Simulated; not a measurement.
# Li3Al2: structure types compared, part 2 of 4

2 trial structures of Li3Al2 are relaxed, then compared.

DFT PBE, scalar-relativistic, plane waves, PAW. The steps go on from the part before.

### Step 4. Full relaxation (candidate A)

input.yaml reads:

```yaml
crystal:
  lattice:
    - [4.4402724719, 0.0, 0.0]
    - [-2.2201362359, 3.8453887604, 0.0]
    - [0.0, 0.0, 5.588996356]
  atoms:
    - { symbol: Li, position: [0.0, 0.0, 0.0] }
    - { symbol: Li, position: [0.3333333333, 0.6666666667, 0.6298609233] }
    - { symbol: Li, position: [0.6666666667, 0.3333333333, 0.3701390767] }
    - { symbol: Al, position: [0.3333333333, 0.6666666667, 0.1097064513] }
    - { symbol: Al, position: [0.6666666667, 0.3333333333, 0.8902935487] }
basis:
  ecutwfc: 420
kpoints:
  mp_grid: { grid: [12, 12, 8] }
hamiltonian:
  xc: pbe
scf:
  occupations: { method: gaussian, width: 0.1 }
output:
  forces: true
  stress: true
  eigenvalues: true
relax:
  adjacent_minimum: "off"
  f_tol: 0.01
  max_steps: 80
  cell: { stress_tol: 0.05 }
```

Launch:

```bash
> dft run input.yaml --threads 1 --pin off --max-ram 2560MiB --backend cpu --events-out ev --progress --plain --runs-dir out
```

What it wrote:

```text
Warning: RAYON_NUM_THREADS=1 ignored (pool sized by the plan → 1); use --threads N
Engine: dft, x86_64-unknown-linux-gnu
Pseudopotentials: kind: paw
Pseudopotential: Li, paw, valence charge 3, recommended cutoff 420 eV (normal), Li.paw
Pseudopotential: Al, paw, valence charge 3, recommended cutoff 420 eV (normal), Al.paw
Functional definition: PBE
  parameter kappa = 0.804
  parameter beta = 0.06672455060314922
  exchange = pbe_x(kappa = kappa, mu = beta*pi^2/3)
  correlation = pbe_c(beta = beta)
Crystal: 5 atoms, lattice volume = 95.430 Å³
Basis set: ecut = 420 eV, 1873 PW (Γ), exchange–correlation on 60×60×80 points (8 copies of the dense FFT grid, shifted against one another)
Bands: 13, of which v1, the nominal top of the filled ones, is band 8 counted from 1 (7 counted from 0)
Symmetry: 12 space group operations
Space group: P-3m1 (ITA 164), of the structure as read, at distance tolerance 4.6e-5 Å
k-points: 131 of 1152
Non-local potential: Li, projectors of the file, l = 0: 3, l = 1: 2, l = 2: 1
Non-local potential: Al, projectors of the file, l = 0: 2, l = 1: 2, l = 2: 1
PAW form: soft (Blöchl's): semilocal exchange-correlation on the pseudo side does not see the compensation charge
PAW one-centre angular grid: Li, 110 points (default); XC on 64 Gauss nodes
PAW one-centre angular grid: Al, 110 points (default); XC on 64 Gauss nodes
Initial density: superposition of atomic densities (neutral atoms: chi_scale 0, normalization atom), corrected by the library's trained network
Initial wavefunctions: pseudopotential atomic-orbital guess
Functional: x = pbe(κ = 0.804, μ = 0.2195149727645171), c = pbe(β = 0.06672455060314922)
SCF iter   1: F=—  HF=-1689.328392 eV  |F-HF|=—  |Δ(HF+E_count)|=         —  Δρ=1.40e-3  dr2=6.34e-3  ethr=1.77e-3  ⟨swp⟩=5.8  Hψ=11140  notcnv=0
preconditioner: auto → Kerker (q_TF=auto, 2.004 Å⁻¹)  [metal: Δε(μ)=0.014 eV  Ē_g=5.995 eV  σ=0.100 eV  W_gap=0.08  n_scr=20 (ndim 8)  ℏωp=11.4 eV  f_vac=0.000  D(μ)=2.15/eV (n_scr^D=20)]
SCF iter   2: F=—  HF=-1689.327285 eV  |F-HF|=—  |Δ(HF+E_count)|=   1.11e-3  Δρ=8.84e-4  dr2=2.62e-3  ethr=4.23e-5  ⟨swp⟩=1.0  Hψ=2751  notcnv=0
SCF iter   3: F=—  HF=-1689.326722 eV  |F-HF|=—  |Δ(HF+E_count)|=   5.63e-4  Δρ=1.33e-4  dr2=2.76e-5  ethr=1.75e-5  ⟨swp⟩=2.0  Hψ=1928  notcnv=0
SCF iter   4: F=—  HF=-1689.326613 eV  |F-HF|=—  |Δ(HF+E_count)|=   1.09e-4  Δρ=4.58e-5  dr2=6.92e-6  ethr=1.84e-7  ⟨swp⟩=2.6  Hψ=2143  notcnv=0
SCF iter   5: F=—  HF=-1689.326613 eV  |F-HF|=—  |Δ(HF+E_count)|=   2.10e-7  Δρ=1.30e-5  dr2=4.07e-7  ethr=4.61e-8  ⟨swp⟩=1.9  Hψ=1794  notcnv=0
SCF iter   6: F=-1689.326613 eV  HF=-1689.326613 eV  |F-HF|=4.07e-9  |Δ(HF+E_count)|=   1.16e-7  Δρ=3.79e-6  dr2=2.53e-8  ethr=6.67e-10  ⟨swp⟩=7.3  Hψ=8601  notcnv=0
SCF 1 converged in 6 iterations: F = -1689.326613 eV  dr2 = 2.53e-8
relax step   1: F+E_penalty+E_count = -1689.32661310 eV  Δ(F+E_penalty+E_count) = +0.000e0 eV  max|allowed force component| = 3.087e-2 eV/Å  Δτ_max = 0.0000 Å  P = +0.130 GPa  Ω = 95.430 Å³  (6 SCF iters, dr2 threshold 1.00e-7 eV, accepted)
Crystal: 5 atoms, lattice volume = 95.840 Å³
Basis set: ecut = 420 eV, 1861 PW (Γ), exchange–correlation on 60×60×80 points (8 copies of the dense FFT grid, shifted against one another)
Initial density: handed on by an earlier stage of this run
Initial wavefunctions: those handed on with the density
iter 1 solved again at ethr=8.07e-7 eV; its pass at ethr=3.10e-3 eV (dr2=1.21e-4 eV) is discarded
SCF iter   1: F=—  HF=-1689.329218 eV  |F-HF|=—  |Δ(HF+E_count)|=         —  Δρ=2.82e-4  dr2=1.33e-4  ethr=8.07e-7  ⟨swp⟩=2.0  Hψ=11944  notcnv=0
preconditioner: auto → Kerker (q_TF=auto, 2.003 Å⁻¹)  [metal: Δε(μ)=0.010 eV  Ē_g=5.969 eV  σ=0.100 eV  W_gap=0.06  n_scr=20 (ndim 8)  ℏωp=11.4 eV  f_vac=0.000  D(μ)=1.61/eV (n_scr^D=8)]
SCF iter   2: F=—  HF=-1689.329079 eV  |F-HF|=—  |Δ(HF+E_count)|=   1.39e-4  Δρ=1.82e-4  dr2=6.01e-5  ethr=8.07e-7  ⟨swp⟩=1.0  Hψ=1703  notcnv=0
SCF iter   3: F=—  HF=-1689.329065 eV  |F-HF|=—  |Δ(HF+E_count)|=   1.43e-5  Δρ=2.82e-5  dr2=1.90e-6  ethr=4.01e-7  ⟨swp⟩=2.3  Hψ=2264  notcnv=0
SCF iter   4: F=-1689.329065 eV  HF=-1689.329065 eV  |F-HF|=5.68e-8  |Δ(HF+E_count)|=   1.75e-7  Δρ=1.09e-5  dr2=2.04e-7  ethr=3.33e-9  ⟨swp⟩=5.1  Hψ=8051  notcnv=0
SCF 2 converged in 4 iterations: F = -1689.329065 eV  dr2 = 2.04e-7
relax step   2: F+E_penalty+E_count = -1689.32906503 eV  Δ(F+E_penalty+E_count) = -2.452e-3 eV  max|allowed force component| = 1.091e-2 eV/Å  Δτ_max = 0.0048 Å  P = -0.004 GPa  Ω = 95.840 Å³  energy of the carried Pulay correction = -5.939e-5 eV  (4 SCF iters, dr2 threshold 5.00e-7 eV, accepted)
Crystal: 5 atoms, lattice volume = 95.903 Å³
iter 1 solved again at ethr=5.21e-7 eV; its pass at ethr=3.10e-3 eV (dr2=7.81e-5 eV) is discarded
SCF iter   1: F=—  HF=-1689.329206 eV  |F-HF|=—  |Δ(HF+E_count)|=         —  Δρ=1.36e-4  dr2=8.08e-5  ethr=5.21e-7  ⟨swp⟩=2.1  Hψ=10770  notcnv=0
preconditioner: auto → Kerker (q_TF=auto, 2.003 Å⁻¹)  [metal: Δε(μ)=0.011 eV  Ē_g=5.970 eV  σ=0.100 eV  W_gap=0.06  n_scr=20 (ndim 8)  ℏωp=11.4 eV  f_vac=0.000  D(μ)=1.62/eV (n_scr^D=8)]
SCF iter   2: F=—  HF=-1689.329081 eV  |F-HF|=—  |Δ(HF+E_count)|=   1.25e-4  Δρ=8.29e-5  dr2=3.12e-5  ethr=5.21e-7  ⟨swp⟩=1.0  Hψ=1703  notcnv=0
SCF iter   3: F=—  HF=-1689.329072 eV  |F-HF|=—  |Δ(HF+E_count)|=   8.63e-6  Δρ=1.11e-5  dr2=2.50e-7  ethr=2.08e-7  ⟨swp⟩=2.0  Hψ=1997  notcnv=0
SCF iter   4: F=—  HF=-1689.329070 eV  |F-HF|=—  |Δ(HF+E_count)|=   1.94e-6  Δρ=3.19e-6  dr2=1.59e-8  ethr=1.66e-9  ⟨swp⟩=2.3  Hψ=2216  notcnv=0
SCF iter   5: F=-1689.329070 eV  HF=-1689.329070 eV  |F-HF|=1.51e-10  |Δ(HF+E_count)|=  6.23e-10  Δρ=5.31e-7  dr2=3.47e-10  ethr=4.96e-11  ⟨swp⟩=4.1  Hψ=4861  notcnv=0
SCF 3 converged in 5 iterations: F = -1689.329070 eV  dr2 = 3.47e-10
relax step   3: F+E_penalty+E_count = -1689.32907000 eV  Δ(F+E_penalty+E_count) = -4.975e-6 eV  max|allowed force component| = 9.100e-3 eV/Å  Δτ_max = 0.0058 Å  P = -0.005 GPa  Ω = 95.903 Å³  energy of the carried Pulay correction = -6.840e-5 eV  (5 SCF iters, dr2 threshold 7.43e-9 eV, accepted)
Initial wavefunctions: pseudopotential atomic-orbital guess (no wavefunctions were taken with the density)
iter 1 solved again at ethr=4.10e-8 eV; its pass at ethr=3.10e-3 eV (dr2=6.15e-6 eV) is discarded
SCF iter   1: F=—  HF=-1689.329250 eV  |F-HF|=—  |Δ(HF+E_count)|=         —  Δρ=3.37e-5  dr2=2.95e-8  ethr=4.10e-8  ⟨swp⟩=3.0  Hψ=15571  notcnv=0
preconditioner: auto → Kerker (q_TF=auto, 2.003 Å⁻¹)  [metal: Δε(μ)=0.011 eV  Ē_g=5.969 eV  σ=0.100 eV  W_gap=0.06  n_scr=20 (ndim 8)  ℏωp=11.4 eV  f_vac=0.000  D(μ)=1.60/eV (n_scr^D=8)]
SCF iter   2: F=—  HF=-1689.329149 eV  |F-HF|=—  |Δ(HF+E_count)|=   1.01e-4  Δρ=1.71e-5  dr2=7.02e-9  ethr=1.96e-10  ⟨swp⟩=2.0  Hψ=2699  notcnv=0
SCF iter   3: F=—  HF=-1689.329153 eV  |F-HF|=—  |Δ(HF+E_count)|=   3.93e-6  Δρ=1.97e-6  dr2=1.98e-10  ethr=4.68e-11  ⟨swp⟩=2.2  Hψ=2416  notcnv=0
SCF iter   4: F=—  HF=-1689.329153 eV  |F-HF|=—  |Δ(HF+E_count)|=   5.11e-8  Δρ=2.08e-7  dr2=5.70e-11  ethr=1.00e-12  ⟨swp⟩=4.6  Hψ=6180  notcnv=0
SCF iter   5: F=-1689.329153 eV  HF=-1689.329153 eV  |F-HF|=1.36e-12  |Δ(HF+E_count)|=  3.09e-11  Δρ=4.92e-8  dr2=6.03e-12  ethr=1.00e-12  ⟨swp⟩=4.0  Hψ=4580  notcnv=0
SCF 4 converged in 5 iterations: F = -1689.329153 eV  dr2 = 6.03e-12
relax step   4: F+E_penalty+E_count = -1689.32915313 eV  Δ(F+E_penalty+E_count) = -8.313e-5 eV  max|allowed force component| = 9.112e-3 eV/Å  Δτ_max = 0.0000 Å  P = -0.004 GPa  Ω = 95.903 Å³  stress off target by 7.40e-3 GPa  SCF on the basis re-selected at this cell (its energy is not comparable with the rows above)  (5 SCF iters)
basis re-selected at this cell: Δ(F+E_penalty+E_count) = -8.313e-5 eV, ΔP = +0.001 GPa vs the last step (what re-selecting the basis moved, of the pressure what is left beyond the Pulay correction that the steps carried, after the strain that the cell walked since its last selection, with what the two solves' SCF thresholds leave and, on support functions, any second-order correction that the steps lacked; it is no measure of the basis error at this ecutwfc). This SCF's stress stands 7.40e-3 GPa from its target on what of the cell is left free (relax.cell.stress_tol is 5.00e-2 GPa) and its largest allowed force component is 9.11e-3 eV/Å (relax.f_tol is 1.00e-2 eV/Å): within both
SCF converged after 5 iterations
Free energy (F): -1689.329153 eV
Harris-Foulkes:  -1689.329153 eV  (|F-HF|=1.36e-12)
Internal energy: -1689.321162 eV  (E = F + TS)
E sigma→0 (E₀):  -1689.325158 eV
Entropy (-TS):   -0.007991 eV (-1.598 meV/atom)
Fermi energy:    2.688763 eV
--- Per-component energies (eV) ---
  E_band       = -259.670700
  E_kinetic    = 107.472484
  E_local      = -408.999379  (includes V_loc(G=0)·N_el)
  E_nonlocal   = -77.995583
  E_hartree    = 130.593152
  E_xc         = -108.829982
  E_vxc        = -95.663244  (∫ρ·V_xc dr)
  E_paw        = -998.037486  (= ΣΔE_a)
  E_vpaw       = -45.671328  (= ΣTr[D̂ρ^β])
  E_aug_tail   = 0.000036  (compensation charges beyond the density's cutoff)
  E_ewald      = -333.524404
  E_smearing   = -0.007991  (= −TS)
  E_closure    = 0.000000  (closes the sum)
  Σ components = -1689.329153   (vs F -1689.329153, Δ=0.00e0)
--- Forces (eV/Å), atoms counted from 1 ---
  atom   1  Li     0.00000000     0.00000000     0.00000000
  atom   2  Li    -0.00000000     0.00000000    -0.00911199
  atom   3  Li     0.00000000    -0.00000000     0.00911199
  atom   4  Al    -0.00000000     0.00000000     0.00258797
  atom   5  Al     0.00000000     0.00000000    -0.00258797
  max |Σ_I F_I| component: 9.83e-18 eV/Å
--- Stress (GPa, compression-positive) ---
       -0.007396      -0.000000      -0.000000
       -0.000000      -0.007396      -0.000000
       -0.000000      -0.000000       0.002176
  P = ⅓ Tr σ = -0.0042 GPa (-0.042 kbar)
--- Band table (eV; the first three rows and the last of 131) ---
  k-point 0: bands = ["-43.3244", "-43.3110", "-42.9938", "-4.4564", "0.2129", "1.7028", "3.5224", "3.5224", "4.5934", "4.5934", "5.4348", "8.7617", "8.7617"]
  k-point 1: bands = ["-43.3244", "-43.3110", "-42.9938", "-4.4370", "-0.1133", "2.1815", "3.5575", "3.5575", "4.6156", "4.6156", "5.4203", "8.0393", "8.0393"]
  k-point 2: bands = ["-43.3244", "-43.3110", "-42.9938", "-4.3879", "-0.6095", "3.1352", "3.6498", "3.6498", "4.6714", "4.6714", "5.3849", "7.3111", "7.3111"]
  k-point 130: bands = ["-43.3176", "-43.3176", "-42.9936", "-2.0581", "-2.0581", "0.7176", "1.6963", "1.6963", "2.4513", "7.9696", "7.9696", "8.4827", "8.4827"]
--- Relaxed structure (3 steps of the walk, 3 accepted, 1 SCFs on fresh bases) ---
  F+E_penalty+E_count = -1689.32915313 eV   max|allowed force component| = 9.112e-3 eV/Å   (the final SCF, on the basis selected at the relaxed cell)
  cell:  # Å, volume = 95.9028 Å³
    - [4.427158692540952, -2.878235846847641e-11, -1.8713522335370003e-34]
    - [-2.2135793462455498, 3.8340318943399567, -3.386026746441739e-34]
    - [-2.3554817593712297e-34, -6.281284691656613e-34, 5.650026177620135]
  atoms:
    - { symbol: Li, position: [2.6534975260879887e-36, 1.3981822809291568e-35, 0.0] }
    - { symbol: Li, position: [0.33333333333333326, 0.6666666666666667, 0.631228033606586] }
    - { symbol: Li, position: [0.6666666666666667, 0.33333333333333337, 0.36877196639341403] }
    - { symbol: Al, position: [0.33333333333333326, 0.6666666666666667, 0.11051500310065393] }
    - { symbol: Al, position: [0.6666666666666667, 0.33333333333333337, 0.8894849968993461] }
```

Wall time 18 s (1 thread of Intel Xeon 6975P-C (Granite Rapids), shared host); peak memory 0.48 GiB.

The steps of the relaxation:

```csv
step,energy from step 1 (eV/cell),largest force component (eV/Å),pressure (GPa),volume (Å³)
1,0.0000,0.0309,0.13,95.43
2,-0.0025,0.0109,0.00,95.84
3,-0.0025,0.0091,-0.01,95.90
4,-0.0025,0.0091,0.00,95.90
```

Step 1 is the start. Step 4 repeats the geometry before it on a plane-wave basis chosen anew for that cell, so its energy need not be comparable with the rows above.

|  | before | after | change |
| --- | --- | --- | --- |
| a (Å) | 4.440 | 4.427 | -0.3 % |
| b (Å) | 4.440 | 4.427 | -0.3 % |
| c (Å) | 5.589 | 5.650 | +1.1 % |
| volume (Å³/atom) | 19.09 | 19.18 | +0.5 % |
| shortest distance (Å) | 2.636 | 2.631 | -0.2 % |
| space group (0.01 Å) | P-3m1 | P-3m1 | same |

The run keeps the 12 symmetry operations of the start, so it could not have lowered the symmetry.

### Step 5. Candidate B: La2O3 type (P321, No. 150)

It takes space group P321 (No. 150, trigonal). Conventional cell: a = 3.864 Å, b = 3.864 Å, c = 6.017 Å, α = 90.00°, β = 90.00°, γ = 120.00°. Around Li (site symmetry 2) lie 2 Li at 1.67 Å. Al (site symmetry 3) has 3 Li at 2.11 Å as nearest neighbours.

```
Li Al
1.0
     3.86403    0.00000    0.00000
    -1.93201    3.34635    0.00000
     0.00000    0.00000    6.01726
Li Al
3 2
Direct
  0.25000 0.25000 0.00000
  0.75000 0.00000 0.00000
  0.00000 0.75000 0.00000
  0.33333 0.66667 0.25000
  0.66667 0.33333 0.75000
```

### Step 6. Quick check of gap, pressure and forces (candidate B)

input.yaml reads:

```yaml
crystal:
  lattice:
    - [3.8640280169, 0.0, 0.0]
    - [-1.9320140084, 3.3463464235, 0.0]
    - [0.0, 0.0, 6.0172648952]
  atoms:
    - { symbol: Li, position: [0.25, 0.25, 0.0] }
    - { symbol: Li, position: [0.75, 0.0, 0.0] }
    - { symbol: Li, position: [0.0, 0.75, 0.0] }
    - { symbol: Al, position: [0.3333333333, 0.6666666667, 0.25] }
    - { symbol: Al, position: [0.6666666667, 0.3333333333, 0.75] }
basis:
  ecutwfc: 420
kpoints:
  mp_grid: { grid: [6, 6, 4] }
hamiltonian:
  xc: pbe
scf:
  occupations: { method: gaussian, width: 0.1 }
  lower_state_search: "off"
output:
  forces: true
  stress: true
  eigenvalues: true
```

Launch:

```bash
> dft run input.yaml --threads 1 --pin off --max-ram 2560MiB --backend cpu --events-out ev --progress --plain --runs-dir out
```

What it wrote, shortened:

```text
Warning: RAYON_NUM_THREADS=1 ignored (pool sized by the plan → 1); use --threads N
[...]
[... 4 set-up lines as earlier in the session ...]
[...]
Crystal: 5 atoms, lattice volume = 77.805 Å³
[...]
  atom   4  Al    -0.00000000     0.00000000     4.91466971
  atom   5  Al     0.00000000    -0.00000000    -4.91466971
[...]
--- Stress (GPa, compression-positive) ---
       21.917382      -0.000000      -0.000000
       -0.000000      21.917382       0.000000
       -0.000000       0.000000      23.253437
  P = ⅓ Tr σ = 22.3627 GPa (223.627 kbar)
--- Band table (eV; the first three rows and the last of 24) ---
  k-point 0: bands = ["-43.6920", "-42.7352", "-42.7352", "-2.9833", "-1.2001", "2.0168", "5.6305", "5.6305", "7.1192", "7.5957", "9.0560", "9.0560", "9.2253"]
[...]
```

It took 1.3 s on 1 thread of Intel Xeon 6975P-C (Granite Rapids), shared host; peak memory 0.35 GiB.

Read-out: pressure 22.4 GPa, largest force 4.91 eV/Å, gap on this mesh none (metal). Stress or forces are large, so a loose relaxation on a coarse mesh comes first.

(Continued in part 3 of 4.)
